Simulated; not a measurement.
**BiF3: one candidate structure**

Aim: relax BiF3 from this start, structure reported for this formula (Fm-3m, No. 225), and see where it ends.

Method: DFT PBE, scalar-relativistic, plane waves, PAW.

**1. The structure to begin with**

The structure is cubic, space group Fm-3m (No. 225). Conventional cell: a = 5.785 Å, b = 5.785 Å, c = 5.785 Å, α = 90.00°, β = 90.00°, γ = 90.00°. Bi (site symmetry m-3m) has 8 F at 2.51 Å as nearest neighbours. F (site symmetry m-3m) has 8 F at 2.51 Å as nearest neighbours. F (site symmetry -43m) has 4 Bi at 2.51 Å and 4 F at 2.51 Å as nearest neighbours.

As a file:

```cif
data_structure
_symmetry_space_group_name_H-M 'Fm-3m'
_symmetry_Int_Tables_number 225
_cell_length_a 5.7853
_cell_length_b 5.7853
_cell_length_c 5.7853
_cell_angle_alpha 90.000
_cell_angle_beta 90.000
_cell_angle_gamma 90.000
_cell_volume 193.63
loop_
_atom_site_label
_atom_site_type_symbol
_atom_site_symmetry_multiplicity
_atom_site_Wyckoff_symbol
_atom_site_fract_x
_atom_site_fract_y
_atom_site_fract_z
_atom_site_occupancy
Bi1 Bi 4 a 0.00000 0.00000 0.00000 1
F1 F 4 b 0.50000 0.00000 0.00000 1
F2 F 8 c 0.25000 0.75000 0.75000 1
```

**2. Probe: one point at the start**

input.yaml

```yaml
crystal:
  lattice:
    - [0.0, 2.89265, 2.89265]
    - [2.89265, 0.0, 2.89265]
    - [2.89265, 2.89265, 0.0]
  atoms:
    - { symbol: Bi, position: [0.0, 0.0, 0.0] }
    - { symbol: F, position: [0.5, 0.5, 0.5] }
    - { symbol: F, position: [0.25, 0.25, 0.25] }
    - { symbol: F, position: [0.75, 0.75, 0.75] }
basis:
  ecutwfc: 420
kpoints:
  mp_grid: { grid: [6, 6, 6] }
hamiltonian:
  xc: pbe
scf:
  occupations: { method: gaussian, width: 0.1 }
  lower_state_search: "off"
output:
  forces: true
  stress: true
  eigenvalues: true
```

On the command line:

```console
$ dft run input.yaml --threads 1 --pin off --max-ram 2560MiB --backend cpu --events-out ev --progress --plain --runs-dir out
```

Output:

```text
Warning: RAYON_NUM_THREADS=1 ignored (pool sized by the plan → 1); use --threads N
Engine: dft, aarch64-unknown-linux-gnu
Pseudopotentials: kind: paw
Pseudopotential: Bi, paw, valence charge 15, recommended cutoff 420 eV (normal), Bi.paw
Pseudopotential: F, paw, valence charge 7, recommended cutoff 420 eV (normal), F.paw
Functional definition: PBE
  parameter kappa = 0.804
  parameter beta = 0.06672455060314922
  exchange = pbe_x(kappa = kappa, mu = beta*pi^2/3)
  correlation = pbe_c(beta = beta)
Crystal: 4 atoms, lattice volume = 48.408 Å³
Basis set: ecut = 420 eV, 941 PW (Γ), exchange–correlation on 60×60×60 points (8 copies of the dense FFT grid, shifted against one another)
Bands: 22, of which v1, the nominal top of the filled ones, is band 18 counted from 1 (17 counted from 0)
Symmetry: 48 space group operations
Space group: Fm-3m (ITA 225), of the structure as read, at distance tolerance 3.6e-5 Å
k-points: 16 of 216
Non-local potential: Bi, projectors of the file, l = 0: 2, l = 1: 2, l = 2: 2, l = 3: 2
Non-local potential: F, projectors of the file, l = 0: 2, l = 1: 2, l = 2: 1
PAW form: soft (Blöchl's): semilocal exchange-correlation on the pseudo side does not see the compensation charge
PAW one-centre angular grid: Bi, 590 points (default); XC on 64 Gauss nodes
PAW one-centre angular grid: F, 110 points (default); XC on 64 Gauss nodes
Initial density: superposition of atomic densities (neutral atoms: chi_scale 0, normalization atom), corrected by the library's trained network
Initial wavefunctions: pseudopotential atomic-orbital guess
Functional: x = pbe(κ = 0.804, μ = 0.2195149727645171), c = pbe(β = 0.06672455060314922)
SCF iter   1: F=—  HF=-14821.931541 eV  |F-HF|=—  |Δ(HF+E_count)|=         —  Δρ=1.19e-3  dr2=4.48e-4  ethr=1.77e-3  ⟨swp⟩=5.4  Hψ=1570  notcnv=0
preconditioner: auto → none  [insulator: Δε(μ)=4.073 eV  Ē_g=18.871 eV  σ=0.100 eV  W_gap=1.00  n_scr=14 (ndim 8)  ℏωp=32.0 eV  f_vac=0.000  D(μ)=0.00/eV (n_scr^D=0)  ε∞_Penn≈3.9]
SCF iter   2: F=—  HF=-14821.931099 eV  |F-HF|=—  |Δ(HF+E_count)|=   4.42e-4  Δρ=5.79e-4  dr2=9.34e-5  ethr=1.24e-6  ⟨swp⟩=2.4  Hψ=796  notcnv=0
SCF iter   3: F=—  HF=-14821.931346 eV  |F-HF|=—  |Δ(HF+E_count)|=   2.47e-4  Δρ=2.02e-4  dr2=1.00e-5  ethr=2.59e-7  ⟨swp⟩=2.0  Hψ=639  notcnv=0
SCF iter   4: F=—  HF=-14821.931347 eV  |F-HF|=—  |Δ(HF+E_count)|=   6.82e-7  Δρ=6.28e-5  dr2=6.65e-7  ethr=2.78e-8  ⟨swp⟩=2.0  Hψ=543  notcnv=0
iter 5 did not close the SCF: its close was put off for the readings that it lacked (scf_convergence_deferred on its scf_iter line)
SCF iter   5: F=-14821.931348 eV  HF=-14821.931348 eV  |F-HF|=1.68e-9  |Δ(HF+E_count)|=   1.34e-6  Δρ=5.52e-6  dr2=7.94e-9  ethr=1.85e-9  ⟨swp⟩=2.0  Hψ=616  notcnv=0
SCF iter   6: F=-14821.931348 eV  HF=-14821.931348 eV  |F-HF|=2.07e-10  |Δ(HF+E_count)|=   5.94e-9  Δρ=1.34e-6  dr2=4.77e-10  ethr=2.20e-11  ⟨swp⟩=3.2  Hψ=1341  notcnv=0
SCF 1 converged in 6 iterations: F = -14821.931348 eV  dr2 = 4.77e-10
SCF converged after 6 iterations
Free energy (F): -14821.931348 eV
Harris-Foulkes:  -14821.931348 eV  (|F-HF|=2.07e-10)
Internal energy: -14821.931348 eV  (E = F + TS)
E sigma→0 (E₀):  -14821.931348 eV
Fermi energy:    10.332213 eV
--- Per-component energies (eV) ---
  E_band       = -99.410437
  E_kinetic    = 918.205080
  E_local      = -2562.891897  (includes V_loc(G=0)·N_el)
  E_nonlocal   = 785.302057
  E_hartree    = 848.149688
  E_xc         = -392.092130
  E_vxc        = -452.497884  (∫ρ·V_xc dr)
  E_paw        = -11263.547301  (= ΣΔE_a)
  E_vpaw       = -483.833158  (= ΣTr[D̂ρ^β])
  E_aug_tail   = 0.005683  (compensation charges beyond the density's cutoff)
  E_ewald      = -3155.062529
  E_smearing   = -0.000000  (= −TS)
  E_closure    = 0.000000  (closes the sum)
  Σ components = -14821.931348   (vs F -14821.931348, Δ=0.00e0)
--- Forces (eV/Å), atoms counted from 1 ---
  atom   1  Bi    -0.00000000     0.00000000    -0.00000000
  atom   2  F      0.00000000    -0.00000000    -0.00000000
  atom   3  F     -0.00000000     0.00000000    -0.00000000
  atom   4  F      0.00000000    -0.00000000    -0.00000000
  max |Σ_I F_I| component: 1.39e-17 eV/Å
--- Stress (GPa, compression-positive) ---
        0.058339       0.000000       0.000000
       -0.000000       0.058339      -0.000000
       -0.000000       0.000000       0.058339
  P = ⅓ Tr σ = 0.0583 GPa (0.583 kbar)
--- Band table (eV; the first three rows and the last of 16) ---
  k-point 0: bands = ["-13.7757", "-13.4614", "-13.4614", "-13.4614", "-13.4245", "-13.4245", "-12.7317", "-10.7344", "0.8127", "5.0279", "5.0279", "5.0279", "5.4926", "5.4926", "5.4926", "7.2458", "7.2458", "7.2458", "14.2037", "14.2037", "14.2037", "22.1077"]
  k-point 1: bands = ["-13.7220", "-13.5518", "-13.4565", "-13.4565", "-13.4244", "-13.4244", "-12.6079", "-10.7794", "0.4184", "4.6373", "4.9170", "4.9170", "5.3886", "5.3886", "5.9658", "7.4683", "7.4683", "7.8561", "13.6449", "14.1296", "14.1296", "22.5854"]
  k-point 2: bands = ["-13.8926", "-13.4513", "-13.4513", "-13.4196", "-13.4196", "-13.3147", "-12.4927", "-10.8759", "-0.3295", "4.5796", "4.7777", "4.7777", "5.1528", "5.1528", "6.8565", "7.8552", "7.8552", "8.0889", "13.0660", "14.0321", "14.0321", "23.5620"]
  k-point 15: bands = ["-13.9451", "-13.7044", "-13.4696", "-13.4192", "-13.4165", "-12.8141", "-12.4164", "-10.9700", "-1.0042", "3.7088", "3.7420", "4.9658", "6.1511", "6.2443", "6.5564", "7.5613", "8.0657", "8.2975", "13.3831", "14.4037", "14.7620", "21.8953"]
```

It took 1.9 s on 1 thread of Arm Neoverse V2, shared host; peak memory 0.29 GiB.

The probe gives pressure 0.1 GPa, largest force 0.00 eV/Å, gap on this mesh 4.07 eV. By this gap the next run takes a mesh of 8×8×8 and a smearing of 0.02 eV.

**3. Full relaxation**

input.yaml: that of step 2 with these lines changed.

```diff
@@ -13,3 +13,3 @@
 kpoints:
-  mp_grid: { grid: [6, 6, 6] }
+  mp_grid: { grid: [8, 8, 8] }
 hamiltonian:
@@ -17,4 +17,3 @@
 scf:
-  occupations: { method: gaussian, width: 0.1 }
-  lower_state_search: "off"
+  occupations: { method: gaussian, width: 0.02 }
 output:
@@ -23 +22,6 @@
   eigenvalues: true
+relax:
+  adjacent_minimum: "off"
+  f_tol: 0.01
+  max_steps: 80
+  cell: { stress_tol: 0.05 }
```

On the command line:

```console
$ dft run input.yaml --threads 1 --pin off --max-ram 2560MiB --backend cpu --events-out ev --progress --plain --runs-dir out
```

Output:

```text
Warning: RAYON_NUM_THREADS=1 ignored (pool sized by the plan → 1); use --threads N
[... 9 set-up lines as earlier in the session ...]
Crystal: 4 atoms, lattice volume = 48.408 Å³
Basis set: ecut = 420 eV, 941 PW (Γ), exchange–correlation on 60×60×60 points (8 copies of the dense FFT grid, shifted against one another)
Bands: 22, of which v1, the nominal top of the filled ones, is band 18 counted from 1 (17 counted from 0)
[... 2 set-up lines as earlier in the session ...]
k-points: 29 of 512
[... 8 set-up lines as earlier in the session ...]
SCF iter   1: F=—  HF=-14821.930853 eV  |F-HF|=—  |Δ(HF+E_count)|=         —  Δρ=1.31e-3  dr2=5.61e-4  ethr=1.77e-3  ⟨swp⟩=6.3  Hψ=2926  notcnv=0
preconditioner: auto → none  [insulator: Δε(μ)=4.044 eV  Ē_g=18.870 eV  σ=0.020 eV  W_gap=1.00  n_scr=14 (ndim 8)  ℏωp=32.0 eV  f_vac=0.000  D(μ)=0.00/eV (n_scr^D=0)  ε∞_Penn≈3.9]
SCF iter   2: F=—  HF=-14821.931436 eV  |F-HF|=—  |Δ(HF+E_count)|=   5.83e-4  Δρ=5.45e-4  dr2=6.68e-5  ethr=1.56e-6  ⟨swp⟩=2.7  Hψ=1591  notcnv=0
SCF iter   3: F=—  HF=-14821.931729 eV  |F-HF|=—  |Δ(HF+E_count)|=   2.94e-4  Δρ=1.55e-4  dr2=5.05e-6  ethr=1.86e-7  ⟨swp⟩=2.0  Hψ=1156  notcnv=0
SCF iter   4: F=—  HF=-14821.931747 eV  |F-HF|=—  |Δ(HF+E_count)|=   1.76e-5  Δρ=3.29e-5  dr2=2.06e-7  ethr=1.40e-8  ⟨swp⟩=2.0  Hψ=1087  notcnv=0
iter 5 did not close the SCF: its close was put off for the readings that it lacked (scf_convergence_deferred on its scf_iter line)
SCF iter   5: F=-14821.931748 eV  HF=-14821.931748 eV  |F-HF|=2.60e-9  |Δ(HF+E_count)|=   6.89e-7  Δρ=5.90e-6  dr2=9.65e-9  ethr=5.71e-10  ⟨swp⟩=2.0  Hψ=960  notcnv=0
SCF iter   6: F=-14821.931748 eV  HF=-14821.931748 eV  |F-HF|=3.64e-11  |Δ(HF+E_count)|=   5.90e-9  Δρ=8.54e-7  dr2=1.45e-10  ethr=2.68e-11  ⟨swp⟩=2.5  Hψ=2214  notcnv=0
SCF 1 converged in 6 iterations: F = -14821.931748 eV  dr2 = 1.45e-10
relax step   1: F+E_penalty+E_count = -14821.93174763 eV  Δ(F+E_penalty+E_count) = +0.000e0 eV  max|allowed force component| = 9.252e-18 eV/Å  Δτ_max = 0.0000 Å  P = +0.062 GPa  Ω = 48.408 Å³  (6 SCF iters, dr2 threshold 1.00e-7 eV, accepted)
Crystal: 4 atoms, lattice volume = 48.449 Å³
Initial density: handed on by an earlier stage of this run
Initial wavefunctions: those handed on with the density
iter 1 solved again at ethr=1.00e-8 eV; its pass at ethr=3.10e-3 eV (dr2=3.61e-6 eV) is discarded
SCF iter   1: F=—  HF=-14821.931499 eV  |F-HF|=—  |Δ(HF+E_count)|=         —  Δρ=6.36e-5  dr2=3.11e-6  ethr=1.00e-8  ⟨swp⟩=3.3  Hψ=3364  notcnv=0
preconditioner: auto → none  [insulator: Δε(μ)=4.035 eV  Ē_g=18.859 eV  σ=0.020 eV  W_gap=1.00  n_scr=14 (ndim 8)  ℏωp=32.0 eV  f_vac=0.000  D(μ)=0.00/eV (n_scr^D=0)  ε∞_Penn≈3.9]
SCF iter   2: F=—  HF=-14821.931554 eV  |F-HF|=—  |Δ(HF+E_count)|=   5.55e-5  Δρ=3.06e-5  dr2=4.67e-7  ethr=8.63e-9  ⟨swp⟩=2.0  Hψ=1139  notcnv=0
SCF iter   3: F=—  HF=-14821.931554 eV  |F-HF|=—  |Δ(HF+E_count)|=   1.28e-7  Δρ=6.48e-6  dr2=1.42e-8  ethr=1.30e-9  ⟨swp⟩=2.7  Hψ=938  notcnv=0
iter 4 did not close the SCF: its close was put off for the readings that it lacked (scf_convergence_deferred on its scf_iter line)
SCF iter   4: F=-14821.931554 eV  HF=-14821.931554 eV  |F-HF|=3.97e-10  |Δ(HF+E_count)|=   2.18e-9  Δρ=1.16e-6  dr2=2.49e-10  ethr=3.94e-11  ⟨swp⟩=2.9  Hψ=1303  notcnv=0
iter 5 did not close the SCF: its close was put off for the readings that it lacked (scf_convergence_deferred on its scf_iter line)
SCF iter   5: F=-14821.931554 eV  HF=-14821.931554 eV  |F-HF|=3.64e-11  |Δ(HF+E_count)|=  4.42e-10  Δρ=3.22e-7  dr2=2.49e-11  ethr=1.00e-12  ⟨swp⟩=2.0  Hψ=926  notcnv=0
SCF iter   6: F=-14821.931554 eV  HF=-14821.931554 eV  |F-HF|=3.64e-12  |Δ(HF+E_count)|=  4.37e-11  Δρ=1.49e-8  dr2=4.63e-14  ethr=1.00e-12  ⟨swp⟩=1.9  Hψ=1497  notcnv=0
SCF 2 converged in 6 iterations: F = -14821.931554 eV  dr2 = 4.63e-14
relax step   2: F+E_penalty+E_count = -14821.93155400 eV  Δ(F+E_penalty+E_count) = +1.936e-4 eV  max|allowed force component| = 1.110e-16 eV/Å  Δτ_max = 0.0000 Å  P = -0.052 GPa  Ω = 48.449 Å³  energy of the carried Pulay correction = -1.949e-4 eV  (6 SCF iters, dr2 threshold 9.71e-9 eV, accepted)
Crystal: 4 atoms, lattice volume = 48.430 Å³
iter 1 solved again at ethr=2.04e-9 eV; its pass at ethr=3.10e-3 eV (dr2=7.35e-7 eV) is discarded
SCF iter   1: F=—  HF=-14821.931589 eV  |F-HF|=—  |Δ(HF+E_count)|=         —  Δρ=2.87e-5  dr2=6.36e-7  ethr=2.04e-9  ⟨swp⟩=3.2  Hψ=3346  notcnv=0
preconditioner: auto → none  [insulator: Δε(μ)=4.035 eV  Ē_g=18.862 eV  σ=0.020 eV  W_gap=1.00  n_scr=14 (ndim 8)  ℏωp=32.0 eV  f_vac=0.000  D(μ)=0.00/eV (n_scr^D=0)  ε∞_Penn≈3.9]
SCF iter   2: F=—  HF=-14821.931646 eV  |F-HF|=—  |Δ(HF+E_count)|=   5.64e-5  Δρ=1.49e-5  dr2=1.04e-7  ethr=1.77e-9  ⟨swp⟩=2.0  Hψ=1160  notcnv=0
iter 3 did not close the SCF: its close was put off for the readings that it lacked (scf_convergence_deferred on its scf_iter line)
SCF iter   3: F=-14821.931646 eV  HF=-14821.931646 eV  |F-HF|=1.65e-9  |Δ(HF+E_count)|=   2.51e-8  Δρ=3.76e-6  dr2=4.59e-9  ethr=2.90e-10  ⟨swp⟩=2.4  Hψ=974  notcnv=0
iter 4 did not close the SCF: its close was put off for the readings that it lacked (scf_convergence_deferred on its scf_iter line)
SCF iter   4: F=-14821.931646 eV  HF=-14821.931646 eV  |F-HF|=1.26e-10  |Δ(HF+E_count)|=  2.89e-10  Δρ=5.86e-7  dr2=7.50e-11  ethr=1.27e-11  ⟨swp⟩=2.0  Hψ=963  notcnv=0
iter 5 did not close the SCF: its close was put off for the readings that it lacked (scf_convergence_deferred on its scf_iter line)
SCF iter   5: F=-14821.931646 eV  HF=-14821.931646 eV  |F-HF|=3.64e-12  |Δ(HF+E_count)|=  1.49e-10  Δρ=1.85e-7  dr2=8.00e-12  ethr=1.00e-12  ⟨swp⟩=1.6  Hψ=856  notcnv=0
SCF iter   6: F=-14821.931646 eV  HF=-14821.931646 eV  |F-HF|=0.00e0  |Δ(HF+E_count)|=  1.27e-11  Δρ=2.06e-8  dr2=9.84e-14  ethr=1.00e-12  ⟨swp⟩=2.0  Hψ=1563  notcnv=0
SCF 3 converged in 6 iterations: F = -14821.931646 eV  dr2 = 9.84e-14
relax step   3: F+E_penalty+E_count = -14821.93164589 eV  Δ(F+E_penalty+E_count) = -9.189e-5 eV  max|allowed force component| = 1.064e-16 eV/Å  Δτ_max = 0.0000 Å  P = -0.000 GPa  Ω = 48.430 Å³  energy of the carried Pulay correction = -1.060e-4 eV  (6 SCF iters, dr2 threshold 6.82e-9 eV, accepted)
Initial wavefunctions: pseudopotential atomic-orbital guess (no wavefunctions were taken with the density)
iter 1 solved again at ethr=4.46e-8 eV; its pass at ethr=3.10e-3 eV (dr2=1.60e-5 eV) is discarded
SCF iter   1: F=—  HF=-14821.931582 eV  |F-HF|=—  |Δ(HF+E_count)|=         —  Δρ=6.00e-6  dr2=8.78e-9  ethr=4.46e-8  ⟨swp⟩=4.1  Hψ=4973  notcnv=0
preconditioner: auto → none  [insulator: Δε(μ)=4.036 eV  Ē_g=18.862 eV  σ=0.020 eV  W_gap=1.00  n_scr=14 (ndim 8)  ℏωp=32.0 eV  f_vac=0.000  D(μ)=0.00/eV (n_scr^D=0)  ε∞_Penn≈3.9]
SCF iter   2: F=—  HF=-14821.931646 eV  |F-HF|=—  |Δ(HF+E_count)|=   6.41e-5  Δρ=4.57e-6  dr2=5.30e-9  ethr=2.44e-11  ⟨swp⟩=3.3  Hψ=1508  notcnv=0
SCF iter   3: F=—  HF=-14821.931646 eV  |F-HF|=—  |Δ(HF+E_count)|=  8.19e-11  Δρ=2.50e-6  dr2=1.57e-9  ethr=1.47e-11  ⟨swp⟩=1.0  Hψ=638  notcnv=0
SCF iter   4: F=—  HF=-14821.931646 eV  |F-HF|=—  |Δ(HF+E_count)|=  2.46e-10  Δρ=1.27e-6  dr2=3.98e-10  ethr=4.37e-12  ⟨swp⟩=1.2  Hψ=668  notcnv=0
SCF iter   5: F=—  HF=-14821.931646 eV  |F-HF|=—  |Δ(HF+E_count)|=  8.55e-11  Δρ=1.05e-6  dr2=2.69e-10  ethr=1.11e-12  ⟨swp⟩=1.0  Hψ=638  notcnv=0
SCF iter   6: F=—  HF=-14821.931646 eV  |F-HF|=—  |Δ(HF+E_count)|=  1.44e-10  Δρ=4.86e-7  dr2=5.72e-11  ethr=1.00e-12  ⟨swp⟩=1.0  Hψ=638  notcnv=0
SCF iter   7: F=-14821.931646 eV  HF=-14821.931646 eV  |F-HF|=5.46e-12  |Δ(HF+E_count)|=  4.00e-11  Δρ=1.75e-7  dr2=7.31e-12  ethr=1.00e-12  ⟨swp⟩=4.0  Hψ=2122  notcnv=0
SCF 4 converged in 7 iterations: F = -14821.931646 eV  dr2 = 7.31e-12
relax step   4: F+E_penalty+E_count = -14821.93164589 eV  Δ(F+E_penalty+E_count) = +1.091e-11 eV  max|allowed force component| = 8.789e-17 eV/Å  Δτ_max = 0.0000 Å  P = +0.004 GPa  Ω = 48.430 Å³  stress off target by 4.03e-3 GPa  SCF on the basis re-selected at this cell (its energy is not comparable with the rows above)  (7 SCF iters)
basis re-selected at this cell: Δ(F+E_penalty+E_count) = +1.091e-11 eV, ΔP = +0.004 GPa vs the last step (what re-selecting the basis moved, of the pressure what is left beyond the Pulay correction that the steps carried, after the strain that the cell walked since its last selection, with what the two solves' SCF thresholds leave and, on support functions, any second-order correction that the steps lacked; it is no measure of the basis error at this ecutwfc). This SCF's stress stands 4.03e-3 GPa from its target on what of the cell is left free (relax.cell.stress_tol is 5.00e-2 GPa) and its largest allowed force component is 8.79e-17 eV/Å (relax.f_tol is 1.00e-2 eV/Å): within both
SCF converged after 7 iterations
Free energy (F): -14821.931646 eV
Harris-Foulkes:  -14821.931646 eV  (|F-HF|=5.46e-12)
Internal energy: -14821.931646 eV  (E = F + TS)
E sigma→0 (E₀):  -14821.931646 eV
Fermi energy:    10.338735 eV
--- Per-component energies (eV) ---
  E_band       = -99.648694
  E_kinetic    = 918.168476
  E_local      = -2563.585048  (includes V_loc(G=0)·N_el)
  E_nonlocal   = 785.305838
  E_hartree    = 848.385855
  E_xc         = -392.080606
  E_vxc        = -452.482284  (∫ρ·V_xc dr)
  E_paw        = -11263.547083  (= ΣΔE_a)
  E_vpaw       = -483.833039  (= ΣTr[D̂ρ^β])
  E_aug_tail   = 0.005683  (compensation charges beyond the density's cutoff)
  E_ewald      = -3154.584759
  E_smearing   = -0.000000  (= −TS)
  E_closure    = 0.000000  (closes the sum)
  Σ components = -14821.931646   (vs F -14821.931646, Δ=0.00e0)
--- Forces (eV/Å), atoms counted from 1 ---
  atom   1  Bi     0.00000000    -0.00000000     0.00000000
  atom   2  F      0.00000000     0.00000000     0.00000000
  atom   3  F     -0.00000000    -0.00000000    -0.00000000
  atom   4  F      0.00000000     0.00000000     0.00000000
  max |Σ_I F_I| component: 9.25e-18 eV/Å
--- Stress (GPa, compression-positive) ---
        0.004029      -0.000000      -0.000000
       -0.000000       0.004029      -0.000000
       -0.000000      -0.000000       0.004029
  P = ⅓ Tr σ = 0.0040 GPa (0.040 kbar)
--- Band table (eV; the first three rows and the last of 29) ---
  k-point 0: bands = ["-13.7800", "-13.4700", "-13.4700", "-13.4700", "-13.4332", "-13.4332", "-12.7374", "-10.7406", "0.8032", "5.0226", "5.0226", "5.0226", "5.4871", "5.4871", "5.4871", "7.2400", "7.2400", "7.2400", "14.1934", "14.1934", "14.1934", "22.0987"]
  k-point 1: bands = ["-13.7329", "-13.5461", "-13.4670", "-13.4670", "-13.4333", "-13.4333", "-12.6575", "-10.7667", "0.5715", "4.7435", "4.9540", "4.9540", "5.4271", "5.4271", "5.7680", "7.3735", "7.3735", "7.6555", "13.8406", "14.1478", "14.1478", "22.3784"]
  k-point 2: bands = ["-13.8046", "-13.4666", "-13.4616", "-13.4616", "-13.4315", "-13.4315", "-12.5399", "-10.8322", "0.0288", "4.5232", "4.8291", "4.8291", "5.2714", "5.2714", "6.4159", "7.6634", "7.6634", "8.0889", "13.2680", "14.0629", "14.0629", "23.0566"]
  k-point 28: bands = ["-13.8501", "-13.8501", "-13.4731", "-13.4278", "-13.4278", "-12.6049", "-12.6049", "-10.9788", "-1.0503", "3.8722", "4.2857", "4.2857", "6.1396", "6.2438", "6.4114", "7.8697", "7.8697", "8.3207", "13.8429", "13.8429", "14.6475", "22.0239"]
--- Relaxed structure (3 steps of the walk, 3 accepted, 1 SCFs on fresh bases) ---
  F+E_penalty+E_count = -14821.93164589 eV   max|allowed force component| = 8.789e-17 eV/Å   (the final SCF, on the basis selected at the relaxed cell)
  cell:  # Å, volume = 48.4301 Å³
    - [1.751534136307859e-35, 2.893088099002275, 2.893088099002275]
    - [2.893088099002275, 5.573063160979552e-36, 2.893088099002275]
    - [2.893088099002275, 2.893088099002275, 3.980759400699679e-36]
  atoms:
    - { symbol: Bi, position: [4.619155797448731e-36, -8.376749848095516e-36, -1.5604202872847303e-36] }
    - { symbol: F, position: [0.5, 0.5, 0.5] }
    - { symbol: F, position: [0.25, 0.25, 0.25] }
    - { symbol: F, position: [0.7500000000000001, 0.7500000000000001, 0.7500000000000001] }
```

Wall time 7.7 s (1 thread of Arm Neoverse V2, shared host); peak memory 0.33 GiB.

Step by step:

```csv
step,E - E(step 1) (eV/cell),largest force component (eV/Å),pressure (GPa),volume (Å³)
1,0.0000,0.0000,0.06,48.41
2,0.0002,0.0000,-0.05,48.45
3,0.0001,0.0000,0.00,48.43
4,0.0001,0.0000,0.00,48.43
```

Step 1 is the start. Step 4 repeats the geometry before it on a plane-wave basis chosen anew for that cell, so its energy need not be comparable with the rows above.

Lengths and angles in the start's conventional setting:

|  | before | after | change |
| --- | --- | --- | --- |
| a (Å) | 5.785 | 5.786 | 0.0 % |
| b (Å) | 5.785 | 5.786 | 0.0 % |
| c (Å) | 5.785 | 5.786 | 0.0 % |
| volume (Å³/atom) | 12.10 | 12.11 | 0.0 % |
| shortest distance (Å) | 2.505 | 2.505 | 0.0 % |
| space group (0.01 Å) | Fm-3m | Fm-3m | same |

The run keeps the 48 symmetry operations of the start, so it could not have lowered the symmetry.

(Part 1 of 2 ends here.)
